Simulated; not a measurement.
**GaN: response to strain**

Aim: deform GaN (z strained by -4 % at fixed volume) and compute stress, forces and field gradients with LAPW, PAW and all-electron datasets made for the crystal.

Method: DFT PBE, scalar-relativistic.

## (1) Starting point

It takes space group Fm-3m (No. 225, cubic). The conventional cell has a = 3.985 Å, b = 3.985 Å, c = 3.985 Å, α = 90.00°, β = 90.00°, γ = 90.00°. Ga (site symmetry m-3m) has 6 N at 1.99 Å in its first shell of neighbours. Around N (site symmetry m-3m) lie 6 Ga at 1.99 Å.

Structure file:

```
CELL_PARAMETERS angstrom
0.00000 1.99250 1.99250
1.99250 0.00000 1.99250
1.99250 1.99250 0.00000
ATOMIC_POSITIONS crystal
Ga 0.50000 0.50000 0.50000
N 0.00000 0.00000 0.00000
```

Atoms are numbered in the order of the input: Ga1, N2.

## (2) After the deformation

Space group Fm-3m before, I4/mmm after.

## (3) All-electron LAPW

input.yaml

```yaml
crystal:
  lattice:
    - [0.0, 2.033586797, 1.9128]
    - [2.033586797, 0.0, 1.9128]
    - [2.033586797, 2.033586797, 0.0]
  atoms:
    - { symbol: Ga, position: [0.5, 0.5, 0.5] }
    - { symbol: "N", position: [0.0, 0.0, 0.0] }
kpoints:
  mp_grid: { grid: [13, 13, 13] }
scf:
  occupations: { method: fermi_dirac, width: 0.02 }
hamiltonian:
  xc: pbe
  pseudopotentials: { kind: all_electron, lapw: { basis_error: 0.001 } }
output:
  forces: true
  stress: true
  eigenvalues: true
```

On the command line:

```console
$ dft run input.yaml --threads 1 --pin off --max-ram 2048MiB --backend cpu --events-out ev --progress --plain --runs-dir out
```

The program printed (excerpt; [...] marks lines left out):

```text
LAPW: plane waves up to 10.746 Å⁻¹, error target 1.0e-3 eV per atom; small_component_spin mean_spin; N in spheres of 0.838 Å, 7 of its electrons in bands, Dirac shells []; Ga in spheres of 1.075 Å, 21 of its electrons in bands, Dirac shells []
[...]
Pseudopotentials: kind: all_electron
Pseudopotential: Ga, LAPW, valence charge 21, Koelling and Harmon's equation, gaussian nucleus
Pseudopotential: N, LAPW, valence charge 7, Koelling and Harmon's equation, gaussian nucleus
Functional definition: PBE
[...]
Crystal: 2 atoms, lattice volume = 15.821 Å³
Basis set: ecut = 439.99647802850654 eV, 323 PW (Γ), exchange–correlation at level 2
Bands: 18, of which v1, the nominal top of the filled ones, is band 14 counted from 1 (13 counted from 0)
Symmetry: 16 space group operations
Space group: I4/mmm (ITA 139), of the structure as read, at distance tolerance 2.5e-5 Å
k-points: 196 of 2197
[...]
SCF iter   1: F=—  HF=-54391.301189 eV  |F-HF|=—  |Δ(HF+E_count)|=         —  Δρ=1.69e-1  dr2=4.66e0  ethr=1.67e-2  ⟨swp⟩=2.0  Hψ=22810  notcnv=0
[...]
the basis was enlarged: its passes take 206.7 KiB over the memory plan, 1 of 1 planned eigensolver slots
[...]
SCF iter   7: F=-54389.207237 eV  HF=-54389.207237 eV  |F-HF|=6.84e-10  |Δ(HF+E_count)|=   6.60e-7  Δρ=1.17e-5  dr2=8.40e-9  ethr=4.43e-9  ⟨swp⟩=3.0  Hψ=10248  notcnv=0
[...]
SCF converged after 7 iterations
Free energy (F): -54389.207237 eV
[...]
E sigma→0 (E₀):  -54389.207237 eV
Fermi energy:    19.935401 eV
[...]
--- Forces (eV/Å), atoms counted from 1 ---
  atom   1  Ga     0.00000000     0.00000000    -0.00000000
  atom   2  N     -0.00000000     0.00000000     0.00000000
[...]
--- Stress (GPa, compression-positive) ---
       60.418809       0.000000       0.000000
        0.000000      60.418809       0.000000
        0.000000       0.000000      93.826682
  P = ⅓ Tr σ = 71.5548 GPa (715.548 kbar)
--- Band table (eV; the first three rows and the last of 196) ---
  k-point 0: bands = ["-355.7305", "-123.5935", "-74.3664", "-74.3664", "-74.3070", "-0.1246", "4.9799", "4.9799", "5.0506", "5.1018", "5.2027", "17.9695", "18.5690", "18.5690", "23.6217", "34.6678", "34.6678", "35.1403"]
[...]
```

It took 27 s on 1 thread of AMD EPYC 7R43 (Zen 3), shared host; peak memory 0.57 GiB.

In short: pressure 71.55 GPa; gap on the k mesh 1.47 eV (an odd mesh misses the zone boundary).

## (4) PAW on the default files

Edit input.yaml of step 3 so:

```diff
@@ -14,3 +14,3 @@
   xc: pbe
-  pseudopotentials: { kind: all_electron, lapw: { basis_error: 0.001 } }
+  pseudopotentials: { kind: paw }
 output:
@@ -19 +19,2 @@
   eigenvalues: true
+  efg: { contact_densities: true }
```

On the command line:

```console
$ dft run input.yaml --threads 1 --pin off --max-ram 2048MiB --backend cpu --events-out ev --progress --plain --runs-dir out
```

The program printed (excerpt; [...] marks lines left out):

```text
[...]
Pseudopotentials: kind: paw
Pseudopotential: Ga, paw, valence charge 13, recommended cutoff 420 eV (normal)
Pseudopotential: N, paw, valence charge 5, recommended cutoff 420 eV (normal)
[... 1 set-up line as earlier in the session ...]
[...]
Crystal: 2 atoms, lattice volume = 15.821 Å³
Basis set: ecut = 420 eV, 315 PW (Γ), exchange–correlation on 40×40×40 points (8 copies of the dense FFT grid, shifted against one another)
Bands: 13, of which v1, the nominal top of the filled ones, is band 9 counted from 1 (8 counted from 0)
[... 2 set-up lines as earlier in the session ...]
k-points: 196 of 2197
[...]
SCF iter   1: F=—  HF=-4166.251229 eV  |F-HF|=—  |Δ(HF+E_count)|=         —  Δρ=3.35e-3  dr2=1.20e-3  ethr=1.77e-3  ⟨swp⟩=4.6  Hψ=13213  notcnv=0
[...]
Fermi energy:    17.394566 eV
[...]
--- Forces (eV/Å), atoms counted from 1 ---
  atom   1  Ga     0.00000000     0.00000000     0.00000000
  atom   2  N      0.00000000     0.00000000    -0.00000000
[...]
--- Stress (GPa, compression-positive) ---
       60.401756       0.000000       0.000000
        0.000000      60.401756      -0.000000
        0.000000       0.000000      93.964682
  P = ⅓ Tr σ = 71.5894 GPa (715.894 kbar)
--- PAW observables at the nuclei: V_zz in 10²¹ V/m², potentials from the cell's mean, atoms counted from 1 ---
  atom   1  Ga V_zz =    -6.623769   η = 0.0000   by run symmetry: allowed
            electrostatic potential = -4141.828296 V   contact ρ = 187389.642039 e/Å³
  atom   2  N  V_zz =    +0.300006   η = 0.0000   by run symmetry: allowed
            electrostatic potential = -526.109099 V   contact ρ = 1413.808452 e/Å³
--- Band table (eV; the first three rows and the last of 196) ---
  k-point 0: bands = ["-2.6666", "2.4622", "2.4622", "2.5300", "2.5801", "2.6854", "15.4245", "16.0220", "16.0220", "21.0529", "32.1405", "32.1405", "32.6092"]
[...]
```

Wall time 3.4 s (1 thread of AMD EPYC 7R43 (Zen 3), shared host); peak memory 0.43 GiB.

Read from it: pressure 71.59 GPa; gap on the k mesh 1.47 eV (an odd mesh misses the zone boundary); Vzz Ga1 -6.62 (η = 0.00), N2 0.30 (η = 0.00) (10²¹ V/m²).

## (5) All-electron PAW on datasets made for the crystal

Edit input.yaml of step 4 so:

```diff
@@ -14,3 +14,3 @@
   xc: pbe
-  pseudopotentials: { kind: paw }
+  pseudopotentials: { kind: all_electron, datasets: crystal }
 output:
```

On the command line:

```console
$ dft run input.yaml --threads 1 --pin off --max-ram 2048MiB --backend cpu --events-out ev --progress --plain --runs-dir out
```

The program printed:

```text
hamiltonian.pseudopotentials.datasets: crystal makes datasets for this crystal and solves the spheres of its atoms anew in each pass: cutoff 500.0 eV, the density's 2000.0 eV; for an error of 0.50 meV an atom under PBE, 1.0 meV for the cell; an energy difference from a run of another recipe may be off by several times the error for the cell, under r2SCAN by more, where some 0.1 meV an atom stays at smaller errors; N in spheres of 0.852 Å, 5 of its electrons in bands; Ga in spheres of 1.053 Å, 13 of its electrons in bands, 8 on its site; only band paths and densities of states list, in semicore columns, the levels of the semicore shells that are solved separately: 3s of Ga, 3p of Ga
Engine: dft
[... 1 set-up line as earlier in the session ...]
Pseudopotential: Ga, paw, valence charge 21, recommended cutoff 500 eV (normal), Koelling and Harmon's equation, gaussian nucleus
Pseudopotential: N, paw, valence charge 5, recommended cutoff 500 eV (normal), Koelling and Harmon's equation, gaussian nucleus
[... 1 set-up line as earlier in the session ...]
  parameter kappa = 0.804
  parameter beta = 0.06672455060314922
  exchange = pbe_x(kappa = kappa, mu = beta*pi^2/3)
  correlation = pbe_c(beta = beta)
Crystal: 2 atoms, lattice volume = 15.821 Å³
Basis set: ecut = 500 eV, 395 PW (Γ), exchange–correlation on 48×48×48 points (8 copies of the dense FFT grid, shifted against one another)
Bands: 13, of which v1, the nominal top of the filled ones, is band 9 counted from 1 (8 counted from 0)
[... 2 set-up lines as earlier in the session ...]
k-points: 196 of 2197
Non-local potential: Ga, projectors of the file, l = 0: 1, l = 1: 1, l = 2: 2
Non-local potential: N, projectors of the file, l = 0: 1, l = 1: 1
PAW form: soft (Blöchl's): semilocal exchange-correlation on the pseudo side does not see the compensation charge
PAW one-centre angular grid: Ga, 590 points (default); XC on its mesh's 1829 points in the sphere
PAW one-centre angular grid: N, 110 points (default); XC on its mesh's 1903 points in the sphere
Initial density: superposition of atomic densities (neutral atoms: chi_scale 0, normalization atom)
Initial wavefunctions: pseudopotential atomic-orbital guess
Functional: x = pbe(κ = 0.804, μ = 0.2195149727645171), c = pbe(β = 0.06672455060314922)
iter 1 solved again at ethr=3.48e-2 eV; its pass at ethr=1.00e-1 eV (dr2=6.27e0 eV) is discarded
SCF iter   1: F=—  HF=-54391.147016 eV  |F-HF|=—  |Δ(HF+E_count)|=         —  Δρ=2.04e-1  dr2=6.59e0  ethr=3.48e-2  ⟨swp⟩=2.0  Hψ=12334  notcnv=0
preconditioner: auto → none  [insulator: Δε(μ)=3.939 eV  Ē_g=20.351 eV  σ=0.020 eV  W_gap=1.00  n_scr=8 (ndim 8)  ℏωp=39.6 eV  f_vac=0.000  D(μ)=0.00/eV (n_scr^D=0)  ε∞_Penn≈4.8]
iter 2 solved again at ethr=3.30e-3 eV; its pass at ethr=3.48e-2 eV (dr2=5.94e-1 eV) is discarded
SCF iter   2: F=—  HF=-54389.386185 eV  |F-HF|=—  |Δ(HF+E_count)|=    1.76e0  Δρ=8.21e-2  dr2=6.00e-1  ethr=3.30e-3  ⟨swp⟩=2.0  Hψ=11538  notcnv=0
SCF iter   3: F=—  HF=-54389.197913 eV  |F-HF|=—  |Δ(HF+E_count)|=   1.88e-1  Δρ=2.05e-2  dr2=3.25e-2  ethr=3.30e-3  ⟨swp⟩=3.0  Hψ=6269  notcnv=0
SCF iter   4: F=—  HF=-54389.211826 eV  |F-HF|=—  |Δ(HF+E_count)|=   1.39e-2  Δρ=7.93e-3  dr2=4.48e-3  ethr=1.81e-4  ⟨swp⟩=3.0  Hψ=7255  notcnv=0  defer=2
SCF iter   5: F=—  HF=-54389.207005 eV  |F-HF|=—  |Δ(HF+E_count)|=   4.82e-3  Δρ=1.43e-3  dr2=1.36e-4  ethr=2.49e-5  ⟨swp⟩=3.0  Hψ=6343  notcnv=0  defer=1
SCF iter   6: F=—  HF=-54389.207748 eV  |F-HF|=—  |Δ(HF+E_count)|=   7.42e-4  Δρ=4.71e-4  dr2=1.12e-5  ethr=7.56e-7  ⟨swp⟩=3.0  Hψ=6275  notcnv=0
SCF iter   7: F=—  HF=-54389.207749 eV  |F-HF|=—  |Δ(HF+E_count)|=   1.40e-6  Δρ=6.14e-5  dr2=2.98e-7  ethr=6.25e-8  ⟨swp⟩=2.8  Hψ=4567  notcnv=0
SCF iter   8: F=-54389.207749 eV  HF=-54389.207749 eV  |F-HF|=1.47e-9  |Δ(HF+E_count)|=   2.27e-7  Δρ=7.18e-6  dr2=3.50e-9  ethr=1.65e-9  ⟨swp⟩=3.0  Hψ=5760  notcnv=0
SCF 1 converged in 8 iterations: F = -54389.207751 eV  dr2 = 3.50e-9
  Residual-converged pass: ⟨swp⟩=2.6  Hψ=4538  notcnv=0  max |occ|·‖R‖ = 5.2e-6 eV (tolerance 5.3e-6 eV)  dr2=3.46e-9  dr2_onsite=3.75e-9  max |Δocc| = 1.6e-22
SCF converged after 8 iterations
Free energy (F): -54389.207751 eV
Harris-Foulkes:  -54389.207751 eV  (|F-HF|=1.47e-9)
Internal energy: -54389.207751 eV  (E = F + TS)
E sigma→0 (E₀):  -54389.207751 eV
Past the cutoff: the bands carry plane waves up to 1.75 times it, of which those up to 1.5 times it add -0.000155 eV an atom, each by itself; the spheres take 0.000159 eV an atom off the energy for waves past 1.75 times it
By the cutoff:   a pressure is off by up to 0.009 GPa (1.2 times the spheres' own share and the shells' term, over an atom's volume, and 0.004 GPa: a bound that held against runs at twice the plane waves)
Past the cutoffs: a stress includes 0.0037 GPa for waves and charges beyond them, in addition to the slope of what the spheres take
In the spheres:  the bands' charges fall short by 3.4e-7 e at most (sound up to 1e-3), those of shells solved beside the bands by 2.8e-8 e (sound up to 5e-4)
Fermi energy:    19.935339 eV
--- Per-component energies (eV) ---
  The terms above E_closure are by the made datasets' own strengths, without shells solved beside the bands.
--- Forces (eV/Å), atoms counted from 1 ---
  atom   1  Ga     0.00000000     0.00000000     0.00000000
  atom   2  N      0.00000000     0.00000000    -0.00000000
  max |Σ_I F_I| component: 5.05e-29 eV/Å
--- Stress (GPa, compression-positive) ---
       60.418843       0.000000       0.000000
        0.000000      60.418843       0.000000
        0.000000       0.000000      93.821040
  P = ⅓ Tr σ = 71.5529 GPa (715.529 kbar)
  It holds what live shells' own plane waves past their cutoff add
--- PAW observables at the nuclei: V_zz in 10²¹ V/m², potentials from the cell's mean, atoms counted from 1 ---
  atom   1  Ga V_zz =    -6.636507   η = 0.0000   by run symmetry: allowed
            electrostatic potential = -4141.515006 V   contact ρ = 187459.250789 e/Å³
  atom   2  N  V_zz =    +0.276289   η = 0.0000   by run symmetry: allowed
            electrostatic potential = -526.103084 V   contact ρ = 1414.050410 e/Å³
--- Band table (eV; the first three rows and the last of 196) ---
  k-point 0: bands = ["-0.1246", "4.9797", "4.9797", "5.0511", "5.1022", "5.2020", "17.9693", "18.5689", "18.5689", "23.6218", "34.6678"]
  k-point 1: bands = ["0.0128", "4.9770", "4.9883", "5.0534", "5.0926", "5.1805", "17.5698", "18.3568", "18.5741", "24.1193", "32.8878"]
  k-point 2: bands = ["0.4183", "4.9572", "4.9700", "5.0423", "5.1091", "5.1502", "16.1640", "18.4066", "18.5923", "25.0495", "31.0221"]
  k-point 195: bands = ["2.3950", "4.7053", "5.2958", "5.4345", "5.4576", "8.9605", "10.8159", "14.6315", "15.1700", "20.9159", "26.8422"]
```

Run time: 17 s. Hardware: 1 thread of AMD EPYC 7R43 (Zen 3), shared host; peak memory 0.71 GiB.

Result: pressure 71.55 GPa; gap on the k mesh 1.47 eV (an odd mesh misses the zone boundary); Vzz Ga1 -6.64 (η = 0.00), N2 0.28 (η = 0.00) (10²¹ V/m²).

## (6) Stress and forces compared

Stress (GPa, compression positive):

```csv
method,xx,yy,zz,yz,xz,xy
LAPW,60.42,60.42,93.83,0.00,0.00,0.00
PAW,60.40,60.40,93.96,0.00,0.00,0.00
crystal datasets,60.42,60.42,93.82,0.00,0.00,0.00
```

| method | pressure (GPa) | gap on the k mesh (eV) | Vzz Ga1 (10²¹ V/m²) | Vzz N2 (10²¹ V/m²) | SCF cycles, by the record's count | time |
| --- | --- | --- | --- | --- | --- | --- |
| LAPW | 71.55 | 1.47 | – | – | 7 | 27 s |
| PAW | 71.59 | 1.47 | -6.62 | 0.30 | 6 | 3.4 s |
| crystal datasets | 71.55 | 1.47 | -6.64 | 0.28 | 8 | 17 s |

## (7) Results

| quantity | value |
| --- | --- |
| pressure | LAPW 71.55, PAW 71.59, crystal datasets 71.55 GPa |
| largest shear or deviatoric stress (LAPW) | 22.27 GPa |

**Reading.** The largest part of the stress beyond the pressure is 22.27 GPa in size, in the zz component; the atoms are carried along and not relaxed. No run of the undeformed cell stands beside it, so pressure and stress hold what the given cell had before the change, as far as its symmetry allows. PAW: stress within 0.14 GPa of LAPW. Crystal datasets: stress within 0.01 GPa of LAPW.
